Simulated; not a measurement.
**C₃H₂F₄: Born-Oppenheimer dynamics**

Aim: follow C₃H₂F₄ for 50 steps at constant energy (500 K) and see how far bonds stretch and how energy moves between motion and potential.

Program: an electronic-structure code, Gaussian basis. Level of theory: BLYP/6-31G*. These are calculated values, not measurements.

## (1) The geometry

The structure was relaxed beforehand with PBE0-D4/def2-TZVP.

SMILES `FC1(F)CC1(F)F`, 9 atoms, charge 0, spin multiplicity 1.

Atoms are counted from 1 here; the program's logs count them from 0.

Bond lengths: F1–C2 1.333 Å, C2–F3 1.333 Å, C2–C4 1.502 Å, C2–C5 1.481 Å, C4–C5 1.502 Å, C4–H8 1.083 Å, C4–H9 1.083 Å, C5–F6 1.333 Å, C5–F7 1.333 Å. Angles: F1–C2–F3 110.8°, F1–C2–C4 119.1°, F1–C2–C5 119.6°, F3–C2–C4 119.1°, F3–C2–C5 119.6°, C4–C2–C5 60.5°, C2–C4–C5 59.1°, C2–C4–H8 117.0°, C2–C4–H9 117.0°, C5–C4–H8 117.0°, C5–C4–H9 117.0°, H8–C4–H9 117.2°, C2–C5–C4 60.5°, C2–C5–F6 119.6°, C2–C5–F7 119.6°, C4–C5–F6 119.1°, C4–C5–F7 119.1°, F6–C5–F7 110.8°.

## (2) Dynamics

in.yaml

```yaml
crystal:
  periodic: [false, false, false]
  atoms:
    - {symbol: F, position_ang: [1.689268, -0.951499, 0.189067]}
    - {symbol: C, position_ang: [0.587785, -0.474749, -0.390446]}
    - {symbol: F, position_ang: [0.543849, -0.816366, -1.677987]}
    - {symbol: C, position_ang: [-0.690455, -0.429091, 0.397006]}
    - {symbol: C, position_ang: [0.040965, 0.833211, 0.039677]}
    - {symbol: F, position_ang: [0.655806, 1.520437, 1.002013]}
    - {symbol: F, position_ang: [-0.489569, 1.655624, -0.865064]}
    - {symbol: H, position_ang: [-1.607181, -0.635004, -0.142333]}
    - {symbol: H, position_ang: [-0.642067, -0.748862, 1.430968]}
basis:
  gaussian: {orbitals: "6-31G*"}
magnetization: {spin_polarized: true, initial_magnetization: 0}
hamiltonian: {xc: {name: BLYP}}
md: {timestep: 0.5 fs, n_steps: 50, ensemble: nve, temperature: 500, initial_velocities: maxwell_boltzmann, seed: 55}
```

Run with:

```
dft run in.yaml --threads 4 --pin off --events-out ev --progress --plain --max-ram 10444MiB
```

What it wrote:

```text
Functional definition: BLYP
  name "BLYP"
  cite "Becke, Phys. Rev. A 38, 3098 (1988) doi:10.1103/PhysRevA.38.3098"
  cite "Lee, Yang & Parr, Phys. Rev. B 37, 785 (1988) doi:10.1103/PhysRevB.37.785"
  parameter beta = 0.0042
  parameter a = 0.04918
  parameter b = 0.132
  parameter c = 0.2533
  parameter d = 0.349
  exchange = b88_x(beta = beta)
  correlation = lyp_c(a = a, b = b, c = c, d = d)
1085 factors; their error is unknown
mean field evaluation 1: about -14001.5909 eV, gradient 3.7e1 eV
mean field evaluation 2: about -13997.9528 eV, gradient 4.6e1 eV
mean field evaluation 4: about -14006.5745 eV, gradient 2.0e0 eV
mean field evaluation 8: about -14006.5940 eV, gradient 7.8e-3 eV
mean field evaluation 16: about -14006.4825 eV, gradient 3.0e-5 eV
mean field -14006.48252783 eV, -514.7287389630 hartree, gradient 3.0e-5 eV, S^2 0.000000; 0 other end points of the search recorded, 0 dependent functions left out
the calculation of the forces begins
reference -14006.48271367 eV, -514.7287457925 hartree; 28, 28 occupied and 81, 81 virtual orbitals, 1085 factors
md step     0: t =     0.00 fs  T =   500.0 K  F+E_penalty+E_count = -14006.48252783 eV  E_kin = 0.452410 eV  conserved = -14006.03011784 eV  (29 SCF iters)
these checks for a lower state are left out or cut short: starts, cluster_reference, orbital_swaps, neighbouring_geometries, increment
1085 factors; their error is unknown
mean field -14006.46258024 eV, -514.7280059025 hartree, gradient 1.2e-5 eV, S^2 0.000000; 0 other end points of the search recorded, 0 dependent functions left out
the calculation of the forces begins
reference -14006.46276586 eV, -514.7280127239 hartree; 28, 28 occupied and 81, 81 virtual orbitals, 1085 factors
md step     1: t =     0.50 fs  T =   478.3 K  F+E_penalty+E_count = -14006.46258024 eV  E_kin = 0.432769 eV  conserved = -14006.02981080 eV  (33 SCF iters)
these checks for a lower state are left out or cut short: starts, cluster_reference, orbital_swaps, neighbouring_geometries, increment
1085 factors; their error is unknown
mean field -14006.43451417 eV, -514.7269744936 hartree, gradient 1.2e-5 eV, S^2 0.000000; 0 other end points of the search recorded, 0 dependent functions left out
the calculation of the forces begins
reference -14006.43469965 eV, -514.7269813098 hartree; 28, 28 occupied and 81, 81 virtual orbitals, 1085 factors
md step     2: t =     1.00 fs  T =   447.8 K  F+E_penalty+E_count = -14006.43451417 eV  E_kin = 0.405171 eV  conserved = -14006.02934344 eV  (33 SCF iters)
[... from here on, the SCF cycles and remarks between the steps are left out ...]
md step     3: t =     1.50 fs  T =   416.2 K  F+E_penalty+E_count = -14006.40549013 eV  E_kin = 0.376589 eV  conserved = -14006.02890067 eV  (33 SCF iters)
md step     4: t =     2.00 fs  T =   390.8 K  F+E_penalty+E_count = -14006.38227475 eV  E_kin = 0.353602 eV  conserved = -14006.02867286 eV  (33 SCF iters)
md step     5: t =     2.50 fs  T =   375.4 K  F+E_penalty+E_count = -14006.36838134 eV  E_kin = 0.339634 eV  conserved = -14006.02874686 eV  (32 SCF iters)
md step     6: t =     3.00 fs  T =   368.8 K  F+E_penalty+E_count = -14006.36275877 eV  E_kin = 0.333704 eV  conserved = -14006.02905436 eV  (33 SCF iters)
md step     7: t =     3.50 fs  T =   366.2 K  F+E_penalty+E_count = -14006.36077535 eV  E_kin = 0.331353 eV  conserved = -14006.02942224 eV  (32 SCF iters)
md step     8: t =     4.00 fs  T =   361.5 K  F+E_penalty+E_count = -14006.35678705 eV  E_kin = 0.327109 eV  conserved = -14006.02967854 eV  (33 SCF iters)
md step     9: t =     4.50 fs  T =   350.4 K  F+E_penalty+E_count = -14006.34675309 eV  E_kin = 0.317020 eV  conserved = -14006.02973348 eV  (32 SCF iters)
md step    10: t =     5.00 fs  T =   331.7 K  F+E_penalty+E_count = -14006.32967962 eV  E_kin = 0.300087 eV  conserved = -14006.02959262 eV  (33 SCF iters)
md step    11: t =     5.50 fs  T =   307.6 K  F+E_penalty+E_count = -14006.30761256 eV  E_kin = 0.278286 eV  conserved = -14006.02932612 eV  (32 SCF iters)
md step    12: t =     6.00 fs  T =   282.5 K  F+E_penalty+E_count = -14006.28461716 eV  E_kin = 0.255594 eV  conserved = -14006.02902360 eV  (32 SCF iters)
md step    13: t =     6.50 fs  T =   261.5 K  F+E_penalty+E_count = -14006.26539808 eV  E_kin = 0.236634 eV  conserved = -14006.02876411 eV  (32 SCF iters)
md step    14: t =     7.00 fs  T =   249.2 K  F+E_penalty+E_count = -14006.25403928 eV  E_kin = 0.225436 eV  conserved = -14006.02860329 eV  (32 SCF iters)
md step    15: t =     7.50 fs  T =   248.1 K  F+E_penalty+E_count = -14006.25308854 eV  E_kin = 0.224516 eV  conserved = -14006.02857246 eV  (32 SCF iters)
md step    16: t =     8.00 fs  T =   259.0 K  F+E_penalty+E_count = -14006.26303120 eV  E_kin = 0.234351 eV  conserved = -14006.02868027 eV  (32 SCF iters)
md step    17: t =     8.50 fs  T =   279.9 K  F+E_penalty+E_count = -14006.28213994 eV  E_kin = 0.253225 eV  conserved = -14006.02891506 eV  (51 SCF iters)
md step    18: t =     9.00 fs  T =   306.6 K  F+E_penalty+E_count = -14006.30669222 eV  E_kin = 0.277453 eV  conserved = -14006.02923934 eV  (32 SCF iters)
md step    19: t =     9.50 fs  T =   333.8 K  F+E_penalty+E_count = -14006.33159981 eV  E_kin = 0.302012 eV  conserved = -14006.02958749 eV  (33 SCF iters)
md step    20: t =    10.00 fs  T =   355.4 K  F+E_penalty+E_count = -14006.35147731 eV  E_kin = 0.321608 eV  conserved = -14006.02986942 eV  (33 SCF iters)
md step    21: t =    10.50 fs  T =   367.0 K  F+E_penalty+E_count = -14006.36207138 eV  E_kin = 0.332084 eV  conserved = -14006.02998783 eV  (33 SCF iters)
md step    22: t =    11.00 fs  T =   366.8 K  F+E_penalty+E_count = -14006.36174040 eV  E_kin = 0.331862 eV  conserved = -14006.02987835 eV  (33 SCF iters)
md step    23: t =    11.50 fs  T =   356.8 K  F+E_penalty+E_count = -14006.35237446 eV  E_kin = 0.322817 eV  conserved = -14006.02955762 eV  (33 SCF iters)
md step    24: t =    12.00 fs  T =   342.5 K  F+E_penalty+E_count = -14006.33905033 eV  E_kin = 0.309903 eV  conserved = -14006.02914760 eV  (33 SCF iters)
md step    25: t =    12.50 fs  T =   330.8 K  F+E_penalty+E_count = -14006.32811560 eV  E_kin = 0.299278 eV  conserved = -14006.02883719 eV  (33 SCF iters)
md step    26: t =    13.00 fs  T =   326.6 K  F+E_penalty+E_count = -14006.32432263 eV  E_kin = 0.295540 eV  conserved = -14006.02878298 eV  (33 SCF iters)
md step    27: t =    13.50 fs  T =   331.0 K  F+E_penalty+E_count = -14006.32849103 eV  E_kin = 0.299480 eV  conserved = -14006.02901123 eV  (33 SCF iters)
md step    28: t =    14.00 fs  T =   340.1 K  F+E_penalty+E_count = -14006.33711075 eV  E_kin = 0.307707 eV  conserved = -14006.02940402 eV  (33 SCF iters)
md step    29: t =    14.50 fs  T =   347.4 K  F+E_penalty+E_count = -14006.34410913 eV  E_kin = 0.314336 eV  conserved = -14006.02977305 eV  (33 SCF iters)
md step    30: t =    15.00 fs  T =   346.7 K  F+E_penalty+E_count = -14006.34367547 eV  E_kin = 0.313705 eV  conserved = -14006.02997019 eV  (33 SCF iters)
md step    31: t =    15.50 fs  T =   334.5 K  F+E_penalty+E_count = -14006.33257162 eV  E_kin = 0.302631 eV  conserved = -14006.02994090 eV  (33 SCF iters)
md step    32: t =    16.00 fs  T =   310.9 K  F+E_penalty+E_count = -14006.31103007 eV  E_kin = 0.281306 eV  conserved = -14006.02972380 eV  (33 SCF iters)
md step    33: t =    16.50 fs  T =   279.4 K  F+E_penalty+E_count = -14006.28224989 eV  E_kin = 0.252845 eV  conserved = -14006.02940531 eV  (33 SCF iters)
md step    34: t =    17.00 fs  T =   245.4 K  F+E_penalty+E_count = -14006.25110330 eV  E_kin = 0.222025 eV  conserved = -14006.02907798 eV  (33 SCF iters)
md step    35: t =    17.50 fs  T =   214.3 K  F+E_penalty+E_count = -14006.22269072 eV  E_kin = 0.193876 eV  conserved = -14006.02881512 eV  (33 SCF iters)
md step    36: t =    18.00 fs  T =   190.6 K  F+E_penalty+E_count = -14006.20115058 eV  E_kin = 0.172487 eV  conserved = -14006.02866406 eV  (32 SCF iters)
md step    37: t =    18.50 fs  T =   177.1 K  F+E_penalty+E_count = -14006.18887056 eV  E_kin = 0.160223 eV  conserved = -14006.02864792 eV  (33 SCF iters)
md step    38: t =    19.00 fs  T =   173.9 K  F+E_penalty+E_count = -14006.18610184 eV  E_kin = 0.157335 eV  conserved = -14006.02876696 eV  (33 SCF iters)
md step    39: t =    19.50 fs  T =   179.0 K  F+E_penalty+E_count = -14006.19095000 eV  E_kin = 0.161949 eV  conserved = -14006.02900063 eV  (33 SCF iters)
md step    40: t =    20.00 fs  T =   188.4 K  F+E_penalty+E_count = -14006.19973252 eV  E_kin = 0.170430 eV  conserved = -14006.02930205 eV  (33 SCF iters)
md step    41: t =    20.50 fs  T =   196.9 K  F+E_penalty+E_count = -14006.20774374 eV  E_kin = 0.178144 eV  conserved = -14006.02959994 eV  (32 SCF iters)
md step    42: t =    21.00 fs  T =   199.6 K  F+E_penalty+E_count = -14006.21041782 eV  E_kin = 0.180615 eV  conserved = -14006.02980315 eV  (33 SCF iters)
md step    43: t =    21.50 fs  T =   193.3 K  F+E_penalty+E_count = -14006.20476187 eV  E_kin = 0.174938 eV  conserved = -14006.02982372 eV  (33 SCF iters)
md step    44: t =    22.00 fs  T =   178.0 K  F+E_penalty+E_count = -14006.19067035 eV  E_kin = 0.161049 eV  conserved = -14006.02962090 eV  (33 SCF iters)
md step    45: t =    22.50 fs  T =   157.2 K  F+E_penalty+E_count = -14006.17147416 eV  E_kin = 0.142231 eV  conserved = -14006.02924334 eV  (33 SCF iters)
md step    46: t =    23.00 fs  T =   137.3 K  F+E_penalty+E_count = -14006.15311299 eV  E_kin = 0.124276 eV  conserved = -14006.02883684 eV  (32 SCF iters)
md step    47: t =    23.50 fs  T =   125.2 K  F+E_penalty+E_count = -14006.14187381 eV  E_kin = 0.113287 eV  conserved = -14006.02858672 eV  (34 SCF iters)
md step    48: t =    24.00 fs  T =   124.9 K  F+E_penalty+E_count = -14006.14159265 eV  E_kin = 0.112979 eV  conserved = -14006.02861407 eV  (50 SCF iters)
md step    49: t =    24.50 fs  T =   135.9 K  F+E_penalty+E_count = -14006.15184666 eV  E_kin = 0.122947 eV  conserved = -14006.02889956 eV  (34 SCF iters)
these checks for a lower state are left out or cut short: starts, cluster_reference, orbital_swaps, neighbouring_geometries, increment
1085 factors; their error is unknown
mean field evaluation 416: about -14006.1682 eV, gradient 4.4e-4 eV
mean field -14006.16823866 eV, -514.7171890489 hartree, gradient 1.5e-5 eV, S^2 0.000000; 0 other end points of the search recorded, 0 dependent functions left out
the calculation of the forces begins
reference -14006.16842711 eV, -514.7171959744 hartree; 28, 28 occupied and 81, 81 virtual orbitals, 1085 factors
1085 factors; their error is unknown
mean field -14006.16823866 eV, -514.7171890489 hartree, gradient 1.5e-5 eV, S^2 0.000000; 1 other end points of the search recorded, 0 dependent functions left out
the calculation of the forces begins
reference -14006.16842711 eV, -514.7171959744 hartree; 28, 28 occupied and 81, 81 virtual orbitals, 1085 factors
md step    50: t =    25.00 fs  T =   153.6 K  F+E_penalty+E_count = -14006.16823866 eV  E_kin = 0.138941 eV  conserved = -14006.02929796 eV  (51 SCF iters)
Total energy: -14006.16842711 eV, -514.7171959744 hartree
Atom 0 at     1.736737    -1.010603     0.247944 Å, force    -1.332411     0.617762    -0.820890 eV/Å
Atom 1 at     0.555900    -0.530456    -0.364079 Å, force     0.821410     1.481844    -0.223785 eV/Å
Atom 2 at     0.573760    -0.757187    -1.739961 Å, force    -0.365736    -0.547353     1.246797 eV/Å
Atom 3 at    -0.719217    -0.477210     0.509956 Å, force     1.208089     0.691370    -1.830364 eV/Å
Atom 4 at    -0.030944     0.861680     0.023380 Å, force     0.774212    -1.647802    -0.410178 eV/Å
Atom 5 at     0.684855     1.490678     0.984244 Å, force    -0.204842     0.660901     0.302829 eV/Å
Atom 6 at    -0.520492     1.746016    -0.937478 Å, force     0.200444    -1.112458     1.084208 eV/Å
Atom 7 at    -1.591576    -0.893417     0.057441 Å, force    -1.042276    -0.052507    -0.266960 eV/Å
Atom 8 at    -0.501294    -0.736729     1.523431 Å, force    -0.058889    -0.091757     0.918344 eV/Å
Dipole moment:    -0.337538    -0.189914     0.206811 e Å
```

Wall time 94 s (4 threads of Arm Neoverse V1, shared host).

## (3) Frames and traces

One row in 4; energies are counted from the first frame:

```
time (fs)  T (K)  potential (meV)  conserved (meV)  C2–C5 (Å)
      0.0    500              0.0             0.00      1.481
      2.0    391            100.3             1.44      1.474
      4.0    362            125.7             0.44      1.465
      6.0    282            197.9             1.09      1.456
      8.0    259            219.5             1.44      1.450
     10.0    355            131.1             0.25      1.449
     12.0    343            143.5             0.97      1.456
     14.0    340            145.4             0.71      1.470
     16.0    311            171.5             0.39      1.489
     18.0    191            281.4             1.45      1.512
     20.0    188            282.8             0.82      1.533
     22.0    178            291.9             0.50      1.550
     24.0    125            340.9             1.50      1.559
```

Positions (Å) and forces (eV/Å) at 25.0 fs:

```xyz
9

F     1.737   -1.011    0.248   -1.332    0.618   -0.821
C     0.556   -0.530   -0.364    0.821    1.482   -0.224
F     0.574   -0.757   -1.740   -0.366   -0.547    1.247
C    -0.719   -0.477    0.510    1.208    0.691   -1.830
C    -0.031    0.862    0.023    0.774   -1.648   -0.410
F     0.685    1.491    0.984   -0.205    0.661    0.303
F    -0.520    1.746   -0.937    0.200   -1.112    1.084
H    -1.592   -0.893    0.057   -1.042   -0.053   -0.267
H    -0.501   -0.737    1.523   -0.059   -0.092    0.918
```

## (4) What came out

| quantity | value |
| --- | --- |
| length | 50 steps of 0.5 fs |
| temperature, first and last frame | 500, 154 K |
| temperature, second half | mean 228 K, from 125 to 347 K |
| swing of the potential | 341 meV |
| largest change of the conserved energy | 1.55 meV |
| range of C2–C5 | 1.449 to 1.560 Å |

What this shows: From 500 K at the start the temperature swings between 125 and 500 K: with 9 atoms there is no steady value. The conserved energy moves by 1.55 meV, 0.5 % of the potential's swing, so the step is short enough for this stretch. C2–C5 swings most, by 0.11 Å; no bond breaks. A run of 25 fs gives no averages.
